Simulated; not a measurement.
**YPt3: other elements on the same sites**

The structure type of YPt3 is kept and its elements are changed: Y → Ga; Pt → Pd. Wanted are volume, gap and formation energy of each.

Program: an electronic-structure code. Level of theory: DFT PBEsol, scalar-relativistic, plane waves, PAW. These are calculated values, not measurements.

1 further run of the same task is left out (set aside as unsound or not needed). Runs told in other sessions of the task aren't counted.

**1. Starting point**

Symmetry: Pm-3m, No. 221, cubic system. Conventional cell: a = 4.062 Å, b = 4.062 Å, c = 4.062 Å, α = 90.00°, β = 90.00°, γ = 90.00°. Y (site symmetry m-3m) is surrounded by 12 Pt at 2.87 Å. Pt (site symmetry 4/mmm) is surrounded by 4 Y at 2.87 Å and 8 Pt at 2.87 Å.

As a file:

```cif
data_structure
_symmetry_space_group_name_H-M 'Pm-3m'
_symmetry_Int_Tables_number 221
_cell_length_a 4.0619
_cell_length_b 4.0619
_cell_length_c 4.0619
_cell_angle_alpha 90.000
_cell_angle_beta 90.000
_cell_angle_gamma 90.000
_cell_volume 67.02
loop_
_atom_site_label
_atom_site_type_symbol
_atom_site_symmetry_multiplicity
_atom_site_Wyckoff_symbol
_atom_site_fract_x
_atom_site_fract_y
_atom_site_fract_z
_atom_site_occupancy
Y1 Y 1 a 0.00000 0.00000 0.00000 1
Pt1 Pt 3 c 0.00000 0.50000 0.50000 1
```

This cell was relaxed beforehand with the same method: volume 16.75 Å³/atom, gap on the mesh none (metal).

**2. Y → Ga: the starting cell**

The start of GaPt3: fractional positions of relaxed YPt3, cell scaled by 0.921, a guess from tabulated radii.

**3. Quick check of gap, pressure and forces (GaPt3)**

input.yaml

```yaml
crystal:
  lattice:
    - [3.7420918462, 0.0, 0.0]
    - [0.0, 3.7420918462, 0.0]
    - [0.0, 0.0, 3.7420918462]
  atoms:
    - { symbol: Ga, position: [0.0, 0.0, 0.0] }
    - { symbol: Pt, position: [0.0, 0.5, 0.5] }
    - { symbol: Pt, position: [0.5, 0.0, 0.5] }
    - { symbol: Pt, position: [0.5, 0.5, 0.0] }
basis:
  ecutwfc: 420
kpoints:
  mp_grid: { grid: [6, 6, 6] }
hamiltonian:
  xc: pbesol
scf:
  occupations: { method: gaussian, width: 0.1 }
output:
  forces: true
  stress: true
  eigenvalues: true
```

Started as:

```console
dft run input.yaml --threads 1 --pin off --max-ram 2560MiB --backend cpu --events-out ev --progress --plain --runs-dir out
```

What it wrote, shortened:

```text
Warning: RAYON_NUM_THREADS=1 ignored (pool sized by the plan → 1); use --threads N
[...]
Pseudopotentials: kind: paw
Pseudopotential: Ga, paw, valence charge 13, recommended cutoff 420 eV (normal), Ga.paw
Pseudopotential: Pt, paw, valence charge 18, recommended cutoff 420 eV (normal), Pt.paw
Functional definition: PBEsol
[...]
Crystal: 4 atoms, lattice volume = 52.401 Å³
Basis set: ecut = 420 eV, 1021 PW (Γ), exchange–correlation on 54×54×54 points (8 copies of the dense FFT grid, shifted against one another)
Bands: 41, of which v1, the nominal top of the filled ones, is band 34 counted from 1 (33 counted from 0)
Symmetry: 48 space group operations
Space group: Pm-3m (ITA 221), of the structure as read, at distance tolerance 3.7e-5 Å
[...]
SCF converged after 7 iterations
Free energy (F): -40895.763058 eV
[...]
E sigma→0 (E₀):  -40895.756195 eV
Entropy (-TS):   -0.013725 eV (-3.431 meV/atom)
Fermi energy:    24.583547 eV
[...]
--- Forces (eV/Å), atoms counted from 1 ---
  atom   1  Ga    -0.00000000    -0.00000000    -0.00000000
  atom   2  Pt     0.00000000     0.00000000     0.00000000
  atom   3  Pt    -0.00000000    -0.00000000     0.00000000
  atom   4  Pt    -0.00000000     0.00000000     0.00000000
[...]
--- Stress (GPa, compression-positive) ---
       39.353856      -0.000000       0.000000
       -0.000000      39.353856       0.000000
        0.000000      -0.000000      39.353856
  P = ⅓ Tr σ = 39.3539 GPa (393.539 kbar)
--- Band table (eV; the first three rows and the last of 20) ---
[...]
```

Wall time 2.2 s (1 thread of Arm Neoverse V2, shared host); peak memory 0.33 GiB.

From the probe: pressure 39.4 GPa, largest force 0.00 eV/Å, gap on this mesh none (metal). With stress or forces this large, a rough relaxation on a coarse mesh goes ahead of the careful one.

**4. Coarse relaxation (GaPt3)**

Changes to input.yaml since step 3:

```diff
@@ -22 +22,6 @@
   eigenvalues: true
+relax:
+  adjacent_minimum: "off"
+  f_tol: 0.05
+  max_steps: 60
+  cell: { stress_tol: 0.5 }
```

Started as:

```console
dft run input.yaml --threads 1 --pin off --max-ram 2560MiB --backend cpu --events-out ev --progress --plain --runs-dir out
```

What it wrote:

```text
Warning: RAYON_NUM_THREADS=1 ignored (pool sized by the plan → 1); use --threads N
Engine: dft, aarch64-unknown-linux-gnu
[... 4 set-up lines as earlier in the session ...]
  exchange = pbesol_x
  correlation = pbesol_c
Crystal: 4 atoms, lattice volume = 52.401 Å³
Basis set: ecut = 420 eV, 1021 PW (Γ), exchange–correlation on 54×54×54 points (8 copies of the dense FFT grid, shifted against one another)
Bands: 41, of which v1, the nominal top of the filled ones, is band 34 counted from 1 (33 counted from 0)
[... 2 set-up lines as earlier in the session ...]
k-points: 20 of 216
Non-local potential: Ga, projectors of the file, l = 0: 2, l = 1: 2, l = 2: 3, l = 3: 1
Non-local potential: Pt, projectors of the file, l = 0: 3, l = 1: 2, l = 2: 2, l = 3: 1
PAW form: soft (Blöchl's): semilocal exchange-correlation on the pseudo side does not see the compensation charge
PAW frozen core: Ga, regenerated for the run's functional, and the local potential with it (the file was generated under x = pbe(κ = 0.804, μ = 0.2195149727645171), c = pbe(β = 0.06672455060314922))
PAW frozen core: Pt, regenerated for the run's functional, and the local potential with it (the file was generated under x = pbe(κ = 0.804, μ = 0.2195149727645171), c = pbe(β = 0.06672455060314922))
PAW one-centre angular grid: Ga, 590 points (default); XC on 64 Gauss nodes
PAW one-centre angular grid: Pt, 590 points (default); XC on 64 Gauss nodes
Initial density: superposition of atomic densities (neutral atoms: chi_scale 0, normalization atom), corrected by the library's trained network
Initial wavefunctions: pseudopotential atomic-orbital guess
Functional: x = pbesol(κ = 0.804, μ = 0.12345679012345678), c = pbesol(β = 0.046)
SCF iter   1: F=—  HF=-40895.786315 eV  |F-HF|=—  |Δ(HF+E_count)|=         —  Δρ=1.28e-2  dr2=8.79e-2  ethr=1.77e-3  ⟨swp⟩=5.8  Hψ=2977  notcnv=0  defer=1
preconditioner: auto → Resta (q_TF=auto, 2.842 Å⁻¹)  ε∞=7.7  [insulator: Δε(μ)=0.158 eV  Ē_g=13.016 eV  σ=0.100 eV  W_gap=0.64  n_scr=18 (ndim 8)  ℏωp=33.6 eV  f_vac=0.000  D(μ)=2.15/eV (n_scr^D=18)  ε∞_Penn≈7.7]
SCF iter   2: F=—  HF=-40895.768243 eV  |F-HF|=—  |Δ(HF+E_count)|=   1.81e-2  Δρ=5.77e-3  dr2=1.95e-2  ethr=1.31e-4  ⟨swp⟩=1.0  Hψ=980  notcnv=0  defer=7
preconditioner: auto → Kerker (q_TF=auto, 2.842 Å⁻¹)  [metal: Δε(μ)=0.089 eV  Ē_g=13.021 eV  σ=0.100 eV  W_gap=0.46  n_scr=18 (ndim 8)  ℏωp=33.6 eV  f_vac=0.000  D(μ)=2.45/eV (n_scr^D=18)]
SCF iter   3: F=—  HF=-40895.763169 eV  |F-HF|=—  |Δ(HF+E_count)|=   5.07e-3  Δρ=9.71e-4  dr2=3.43e-4  ethr=2.91e-5  ⟨swp⟩=2.0  Hψ=1046  notcnv=0  defer=7
SCF iter   4: F=—  HF=-40895.763152 eV  |F-HF|=—  |Δ(HF+E_count)|=   1.70e-5  Δρ=4.29e-4  dr2=1.41e-4  ethr=5.12e-7  ⟨swp⟩=2.8  Hψ=1456  notcnv=0  defer=7
SCF iter   5: F=—  HF=-40895.763061 eV  |F-HF|=—  |Δ(HF+E_count)|=   9.07e-5  Δρ=1.38e-4  dr2=1.70e-5  ethr=2.11e-7  ⟨swp⟩=2.0  Hψ=1135  notcnv=0  defer=7
SCF iter   6: F=—  HF=-40895.763058 eV  |F-HF|=—  |Δ(HF+E_count)|=   2.62e-6  Δρ=6.66e-5  dr2=1.29e-6  ethr=2.54e-8  ⟨swp⟩=2.0  Hψ=1187  notcnv=0  defer=7
SCF iter   7: F=-40895.763058 eV  HF=-40895.763058 eV  |F-HF|=8.78e-9  |Δ(HF+E_count)|=   3.51e-7  Δρ=6.29e-6  dr2=1.76e-8  ethr=1.49e-10  ⟨swp⟩=7.0  Hψ=3797  notcnv=0
SCF 1 converged in 7 iterations: F = -40895.763058 eV  dr2 = 1.76e-8
relax step   1: F+E_penalty+E_count = -40895.76305788 eV  Δ(F+E_penalty+E_count) = +0.000e0 eV  max|allowed force component| = 5.266e-29 eV/Å  Δτ_max = 0.0000 Å  P = +39.354 GPa  Ω = 52.401 Å³  (7 SCF iters, dr2 threshold 1.00e-7 eV, accepted)
Crystal: 4 atoms, lattice volume = 60.445 Å³
Basis set: ecut = 420 eV, 1213 PW (Γ), exchange–correlation on 54×54×54 points (8 copies of the dense FFT grid, shifted against one another)
Initial density: handed on by an earlier stage of this run
Initial wavefunctions: those handed on with the density
iter 1 solved again at ethr=3.65e-4 eV; its pass at ethr=3.10e-3 eV (dr2=2.44e-1 eV) is discarded
SCF iter   1: F=—  HF=-40896.492300 eV  |F-HF|=—  |Δ(HF+E_count)|=         —  Δρ=1.69e-2  dr2=2.46e-1  ethr=3.65e-4  ⟨swp⟩=1.6  Hψ=4684  notcnv=0
preconditioner: auto → Kerker (q_TF=auto, 2.776 Å⁻¹)  [metal: Δε(μ)=0.022 eV  Ē_g=11.616 eV  σ=0.100 eV  W_gap=0.12  n_scr=26 (ndim 8)  ℏωp=31.3 eV  f_vac=0.000  D(μ)=3.93/eV (n_scr^D=32)]
SCF iter   2: F=—  HF=-40896.456307 eV  |F-HF|=—  |Δ(HF+E_count)|=   3.60e-2  Δρ=9.62e-3  dr2=8.59e-2  ethr=3.65e-4  ⟨swp⟩=1.6  Hψ=871  notcnv=0
SCF iter   3: F=—  HF=-40896.444458 eV  |F-HF|=—  |Δ(HF+E_count)|=   1.18e-2  Δρ=4.15e-3  dr2=1.28e-2  ethr=1.28e-4  ⟨swp⟩=2.0  Hψ=1324  notcnv=0
SCF iter   4: F=—  HF=-40896.435360 eV  |F-HF|=—  |Δ(HF+E_count)|=   9.10e-3  Δρ=1.55e-3  dr2=1.51e-3  ethr=1.92e-5  ⟨swp⟩=2.1  Hψ=1339  notcnv=0  defer=7
SCF iter   5: F=—  HF=-40896.435013 eV  |F-HF|=—  |Δ(HF+E_count)|=   3.47e-4  Δρ=5.12e-4  dr2=1.75e-4  ethr=2.26e-6  ⟨swp⟩=2.0  Hψ=1314  notcnv=0  defer=7
SCF iter   6: F=—  HF=-40896.434923 eV  |F-HF|=—  |Δ(HF+E_count)|=   8.99e-5  Δρ=1.38e-4  dr2=9.17e-6  ethr=2.61e-7  ⟨swp⟩=2.1  Hψ=1233  notcnv=0  defer=7
SCF iter   7: F=—  HF=-40896.434921 eV  |F-HF|=—  |Δ(HF+E_count)|=   1.58e-6  Δρ=3.50e-5  dr2=1.11e-6  ethr=1.37e-8  ⟨swp⟩=2.0  Hψ=1257  notcnv=0  defer=7
SCF iter   8: F=-40896.434920 eV  HF=-40896.434920 eV  |F-HF|=4.51e-9  |Δ(HF+E_count)|=   6.95e-7  Δρ=4.84e-6  dr2=1.31e-8  ethr=5.97e-10  ⟨swp⟩=8.2  Hψ=3780  notcnv=0
SCF 2 converged in 8 iterations: F = -40896.434920 eV  dr2 = 1.31e-8
relax step   2: F+E_penalty+E_count = -40896.43492042 eV  Δ(F+E_penalty+E_count) = -6.719e-1 eV  max|allowed force component| = 2.419e-29 eV/Å  Δτ_max = 0.0000 Å  P = -6.003 GPa  Ω = 60.445 Å³  energy of the carried Pulay correction = -4.429e-3 eV  (8 SCF iters, dr2 threshold 4.00e-7 eV, accepted)
Crystal: 4 atoms, lattice volume = 59.242 Å³
Basis set: ecut = 420 eV, 1189 PW (Γ), exchange–correlation on 54×54×54 points (8 copies of the dense FFT grid, shifted against one another)
iter 1 solved again at ethr=1.13e-5 eV; its pass at ethr=3.10e-3 eV (dr2=7.55e-3 eV) is discarded
SCF iter   1: F=—  HF=-40896.465302 eV  |F-HF|=—  |Δ(HF+E_count)|=         —  Δρ=2.84e-3  dr2=6.85e-3  ethr=1.13e-5  ⟨swp⟩=1.9  Hψ=3785  notcnv=0
preconditioner: auto → Kerker (q_TF=auto, 2.785 Å⁻¹)  [metal: Δε(μ)=0.046 eV  Ē_g=11.845 eV  σ=0.100 eV  W_gap=0.25  n_scr=18 (ndim 8)  ℏωp=31.6 eV  f_vac=0.000  D(μ)=3.43/eV (n_scr^D=32)]
SCF iter   2: F=—  HF=-40896.464233 eV  |F-HF|=—  |Δ(HF+E_count)|=   1.07e-3  Δρ=1.47e-3  dr2=1.98e-3  ethr=1.02e-5  ⟨swp⟩=1.0  Hψ=820  notcnv=0
SCF iter   3: F=—  HF=-40896.463873 eV  |F-HF|=—  |Δ(HF+E_count)|=   3.61e-4  Δρ=4.47e-4  dr2=1.59e-4  ethr=2.96e-6  ⟨swp⟩=2.3  Hψ=1137  notcnv=0
SCF iter   4: F=—  HF=-40896.463810 eV  |F-HF|=—  |Δ(HF+E_count)|=   6.27e-5  Δρ=2.06e-4  dr2=2.48e-5  ethr=2.37e-7  ⟨swp⟩=2.0  Hψ=1275  notcnv=0
SCF iter   5: F=—  HF=-40896.463803 eV  |F-HF|=—  |Δ(HF+E_count)|=   7.08e-6  Δρ=4.74e-5  dr2=1.57e-6  ethr=3.70e-8  ⟨swp⟩=2.2  Hψ=1303  notcnv=0
SCF iter   6: F=-40896.463803 eV  HF=-40896.463803 eV  |F-HF|=1.22e-7  |Δ(HF+E_count)|=   2.79e-7  Δρ=1.49e-5  dr2=1.08e-7  ethr=5.97e-10  ⟨swp⟩=5.5  Hψ=3523  notcnv=0
SCF 3 converged in 6 iterations: F = -40896.463803 eV  dr2 = 1.08e-7
relax step   3: F+E_penalty+E_count = -40896.46380263 eV  Δ(F+E_penalty+E_count) = -2.888e-2 eV  max|allowed force component| = 9.335e-30 eV/Å  Δτ_max = 0.0000 Å  P = -1.433 GPa  Ω = 59.242 Å³  energy of the carried Pulay correction = -3.807e-3 eV  (6 SCF iters, dr2 threshold 4.00e-7 eV, accepted)
Crystal: 4 atoms, lattice volume = 58.874 Å³
iter 1 solved again at ethr=8.55e-7 eV; its pass at ethr=3.10e-3 eV (dr2=5.73e-4 eV) is discarded
SCF iter   1: F=—  HF=-40896.465707 eV  |F-HF|=—  |Δ(HF+E_count)|=         —  Δρ=8.71e-4  dr2=6.47e-4  ethr=8.55e-7  ⟨swp⟩=2.0  Hψ=3588  notcnv=0
preconditioner: auto → Kerker (q_TF=auto, 2.788 Å⁻¹)  [metal: Δε(μ)=0.042 eV  Ē_g=11.895 eV  σ=0.100 eV  W_gap=0.23  n_scr=18 (ndim 8)  ℏωp=31.7 eV  f_vac=0.000  D(μ)=3.46/eV (n_scr^D=32)]
SCF iter   2: F=—  HF=-40896.465609 eV  |F-HF|=—  |Δ(HF+E_count)|=   9.80e-5  Δρ=4.57e-4  dr2=1.93e-4  ethr=8.55e-7  ⟨swp⟩=1.0  Hψ=820  notcnv=0
SCF iter   3: F=—  HF=-40896.465571 eV  |F-HF|=—  |Δ(HF+E_count)|=   3.82e-5  Δρ=1.60e-4  dr2=1.90e-5  ethr=2.89e-7  ⟨swp⟩=2.3  Hψ=1138  notcnv=0
SCF iter   4: F=—  HF=-40896.465560 eV  |F-HF|=—  |Δ(HF+E_count)|=   1.12e-5  Δρ=7.29e-5  dr2=2.99e-6  ethr=2.84e-8  ⟨swp⟩=2.0  Hψ=1134  notcnv=0
iter 5 did not close the SCF: its close was put off for the readings that it lacked (scf_convergence_deferred on its scf_iter line)
SCF iter   5: F=-40896.465559 eV  HF=-40896.465559 eV  |F-HF|=2.40e-7  |Δ(HF+E_count)|=   7.67e-7  Δρ=1.96e-5  dr2=2.70e-7  ethr=4.46e-9  ⟨swp⟩=2.0  Hψ=1311  notcnv=0
SCF iter   6: F=-40896.465559 eV  HF=-40896.465559 eV  |F-HF|=1.72e-8  |Δ(HF+E_count)|=   6.67e-8  Δρ=6.26e-6  dr2=2.12e-8  ethr=4.03e-10  ⟨swp⟩=3.0  Hψ=3241  notcnv=0
SCF 4 converged in 6 iterations: F = -40896.465559 eV  dr2 = 2.12e-8
relax step   4: F+E_penalty+E_count = -40896.46555903 eV  Δ(F+E_penalty+E_count) = -1.756e-3 eV  max|allowed force component| = 7.164e-29 eV/Å  Δτ_max = 0.0000 Å  P = +0.079 GPa  Ω = 58.874 Å³  energy of the carried Pulay correction = -3.614e-3 eV  (6 SCF iters, dr2 threshold 4.00e-7 eV, accepted)
Initial wavefunctions: pseudopotential atomic-orbital guess (no wavefunctions were taken with the density)
iter 1 solved again at ethr=3.14e-8 eV; its pass at ethr=3.10e-3 eV (dr2=2.10e-5 eV) is discarded
SCF iter   1: F=—  HF=-40896.468399 eV  |F-HF|=—  |Δ(HF+E_count)|=         —  Δρ=8.03e-4  dr2=1.11e-5  ethr=3.14e-8  ⟨swp⟩=3.0  Hψ=5095  notcnv=0
preconditioner: auto → Kerker (q_TF=auto, 2.788 Å⁻¹)  [metal: Δε(μ)=0.029 eV  Ē_g=11.893 eV  σ=0.100 eV  W_gap=0.16  n_scr=18 (ndim 8)  ℏωp=31.7 eV  f_vac=0.000  D(μ)=3.49/eV (n_scr^D=32)]
SCF iter   2: F=—  HF=-40896.468570 eV  |F-HF|=—  |Δ(HF+E_count)|=   1.71e-4  Δρ=4.14e-4  dr2=4.21e-6  ethr=1.65e-8  ⟨swp⟩=2.0  Hψ=920  notcnv=0
SCF iter   3: F=—  HF=-40896.468622 eV  |F-HF|=—  |Δ(HF+E_count)|=   5.18e-5  Δρ=6.05e-5  dr2=7.61e-8  ethr=6.28e-9  ⟨swp⟩=2.0  Hψ=954  notcnv=0
SCF iter   4: F=—  HF=-40896.468623 eV  |F-HF|=—  |Δ(HF+E_count)|=   8.32e-7  Δρ=1.35e-5  dr2=3.94e-8  ethr=1.14e-10  ⟨swp⟩=2.1  Hψ=1467  notcnv=0
iter 5 did not close the SCF: its close was put off for the readings that it lacked (scf_convergence_deferred on its scf_iter line)
SCF iter   5: F=-40896.468623 eV  HF=-40896.468623 eV  |F-HF|=1.54e-9  |Δ(HF+E_count)|=   4.18e-8  Δρ=1.87e-6  dr2=2.44e-9  ethr=5.87e-11  ⟨swp⟩=2.1  Hψ=1192  notcnv=0
SCF iter   6: F=-40896.468623 eV  HF=-40896.468623 eV  |F-HF|=1.24e-10  |Δ(HF+E_count)|=  5.09e-11  Δρ=4.12e-7  dr2=1.30e-10  ethr=3.65e-12  ⟨swp⟩=2.0  Hψ=2596  notcnv=0
SCF 5 converged in 6 iterations: F = -40896.468623 eV  dr2 = 1.30e-10
relax step   5: F+E_penalty+E_count = -40896.46862261 eV  Δ(F+E_penalty+E_count) = -3.064e-3 eV  max|allowed force component| = 8.428e-29 eV/Å  Δτ_max = 0.0000 Å  P = +0.085 GPa  Ω = 58.874 Å³  stress off target by 8.53e-2 GPa  SCF on the basis re-selected at this cell (its energy is not comparable with the rows above)  (6 SCF iters)
basis re-selected at this cell: Δ(F+E_penalty+E_count) = -3.064e-3 eV, ΔP = +0.006 GPa vs the last step (what re-selecting the basis moved, of the pressure what is left beyond the Pulay correction that the steps carried, after the strain that the cell walked since its last selection, with what the two solves' SCF thresholds leave and, on support functions, any second-order correction that the steps lacked; it is no measure of the basis error at this ecutwfc). This SCF's stress stands 8.53e-2 GPa from its target on what of the cell is left free (relax.cell.stress_tol is 5.00e-1 GPa) and its largest allowed force component is 8.43e-29 eV/Å (relax.f_tol is 5.00e-2 eV/Å): within both
SCF converged after 6 iterations
Free energy (F): -40896.468623 eV
Harris-Foulkes:  -40896.468623 eV  (|F-HF|=1.24e-10)
Internal energy: -40896.451183 eV  (E = F + TS)
E sigma→0 (E₀):  -40896.459903 eV
Entropy (-TS):   -0.017440 eV (-4.360 meV/atom)
Fermi energy:    21.101439 eV
--- Per-component energies (eV) ---
  E_band       = -397.748323
  E_kinetic    = 2033.632585
  E_local      = -6017.616988  (includes V_loc(G=0)·N_el)
  E_nonlocal   = 1035.755340
  E_hartree    = 2403.867801
  E_xc         = -851.514272
  E_vxc        = -968.081324  (∫ρ·V_xc dr)
  E_paw        = -29901.309554  (= ΣΔE_a)
  E_vpaw       = -1289.173364  (= ΣTr[D̂ρ^β])
  E_aug_tail   = 0.000440  (compensation charges beyond the density's cutoff)
  E_ewald      = -9600.990457
  E_core_change = 1.723921  (= ΣΔE_core)
  E_smearing   = -0.017440  (= −TS)
  E_closure    = -0.000000  (closes the sum)
  Σ components = -40896.468623   (vs F -40896.468623, Δ=0.00e0)
--- Forces (eV/Å), atoms counted from 1 ---
  atom   1  Ga     0.00000000    -0.00000000     0.00000000
  atom   2  Pt     0.00000000    -0.00000000    -0.00000000
  atom   3  Pt     0.00000000     0.00000000     0.00000000
  atom   4  Pt    -0.00000000     0.00000000     0.00000000
  max |Σ_I F_I| component: 1.00e-28 eV/Å
--- Stress (GPa, compression-positive) ---
        0.085273      -0.000000       0.000000
       -0.000000       0.085273      -0.000000
        0.000000      -0.000000       0.085273
  P = ⅓ Tr σ = 0.0853 GPa (0.853 kbar)
--- Band table (eV; the first three rows and the last of 20) ---
  k-point 0: bands = ["-77.3735", "-77.3359", "-77.3359", "-31.7415", "-31.7415", "-31.7415", "-31.5004", "-31.5004", "-31.5004", "-31.3907", "-31.3907", "-31.3907", "6.3243", "6.3243", "6.3462", "6.3462", "6.3462", "9.9159", "13.6101", "15.2535", "15.2535", "15.2535", "15.4367", "15.4367", "18.8319", "18.8319", "18.8319", "20.2405", "20.2405", "21.0832", "21.0832", "21.0832", "21.2604", "21.7467", "21.7467", "21.7467", "25.3846", "28.7702", "28.7702", "29.9059", "29.9059"]
  k-point 1: bands = ["-77.3713", "-77.3381", "-77.3359", "-31.7287", "-31.7287", "-31.7195", "-31.5042", "-31.5042", "-31.5013", "-31.4155", "-31.4000", "-31.4000", "6.3322", "6.3396", "6.3482", "6.3538", "6.3538", "10.2594", "13.8352", "15.2803", "15.3309", "15.4075", "15.4075", "15.7274", "18.3932", "18.3932", "18.6812", "19.5635", "20.1971", "20.2324", "20.3759", "20.3759", "20.9313", "21.7476", "22.8633", "22.8633", "25.5512", "28.6784", "28.7286", "30.0755", "30.0755"]
  k-point 2: bands = ["-77.3655", "-77.3438", "-77.3359", "-31.6988", "-31.6988", "-31.6587", "-31.5167", "-31.5167", "-31.5032", "-31.4818", "-31.4182", "-31.4182", "6.3477", "6.3522", "6.3691", "6.3691", "6.3700", "11.2391", "14.0409", "14.8811", "15.5065", "15.7911", "15.7911", "16.5035", "17.7703", "17.7703", "18.2979", "18.3632", "19.1849", "19.4154", "19.4154", "19.8562", "20.4093", "21.7495", "24.5820", "24.7707", "24.7707", "28.6626", "29.1056", "29.1056", "30.3424"]
  k-point 19: bands = ["-77.3483", "-77.3483", "-77.3483", "-31.8791", "-31.6790", "-31.6790", "-31.6790", "-31.4342", "-31.4342", "-31.3795", "-31.3795", "-31.3795", "6.3232", "6.3232", "6.3232", "6.4085", "6.4085", "12.4537", "14.5770", "14.5770", "14.5770", "17.1942", "17.1942", "17.1942", "18.7290", "18.7290", "18.7290", "18.7824", "18.7824", "18.7824", "19.4814", "19.4814", "20.6234", "21.2798", "21.2798", "21.2798", "23.2562", "25.8262", "25.8262", "25.8262", "35.3325"]
--- Relaxed structure (4 steps of the walk, 4 accepted, 1 SCFs on fresh bases) ---
  F+E_penalty+E_count = -40896.46862261 eV   max|allowed force component| = 8.428e-29 eV/Å   (the final SCF, on the basis selected at the relaxed cell)
  cell:  # Å, volume = 58.8744 Å³
    - [3.8902317306233134, 5.3364308875729654e-34, 8.345696425678021e-34]
    - [-2.3672888899759775e-34, 3.8902317306233134, 8.024708101613482e-35]
    - [8.345696425678021e-34, 8.024708101613482e-35, 3.8902317306233134]
  atoms:
    - { symbol: Ga, position: [1.60833333962995e-35, -4.690972240593657e-37, -2.144444452843842e-36] }
    - { symbol: Pt, position: [-9.650000037777609e-36, 0.49999999999999994, 0.49999999999999994] }
    - { symbol: Pt, position: [0.49999999999999994, -4.69097224065584e-37, 0.49999999999999994] }
    - { symbol: Pt, position: [0.49999999999999994, 0.49999999999999994, -3.2166666792659454e-36] }
```

Run time: 12 s. Hardware: 1 thread of Arm Neoverse V2, shared host; peak memory 0.35 GiB.

Relaxation path:

```csv
step,E - E(step 1) (eV/cell),largest force component (eV/Å),pressure (GPa),volume (Å³)
1,0.0000,0.0000,39.35,52.40
2,-0.6719,0.0000,-6.00,60.44
3,-0.7007,0.0000,-1.43,59.24
4,-0.7025,0.0000,0.08,58.87
5,-0.7056,0.0000,0.09,58.87
```

Step 1 is the start. Step 5 repeats the geometry before it on a plane-wave basis chosen anew for that cell, so its energy need not be comparable with the rows above.

|  | before | after | change |
| --- | --- | --- | --- |
| a (Å) | 3.742 | 3.890 | +4.0 % |
| b (Å) | 3.742 | 3.890 | +4.0 % |
| c (Å) | 3.742 | 3.890 | +4.0 % |
| volume (Å³/atom) | 13.10 | 14.72 | +12.4 % |
| shortest distance (Å) | 2.646 | 2.751 | +4.0 % |
| space group (0.01 Å) | Pm-3m | Pm-3m | same |

The run keeps the 48 symmetry operations of the start, so it could not have lowered the symmetry.

(Continued in part 2 of 3.)
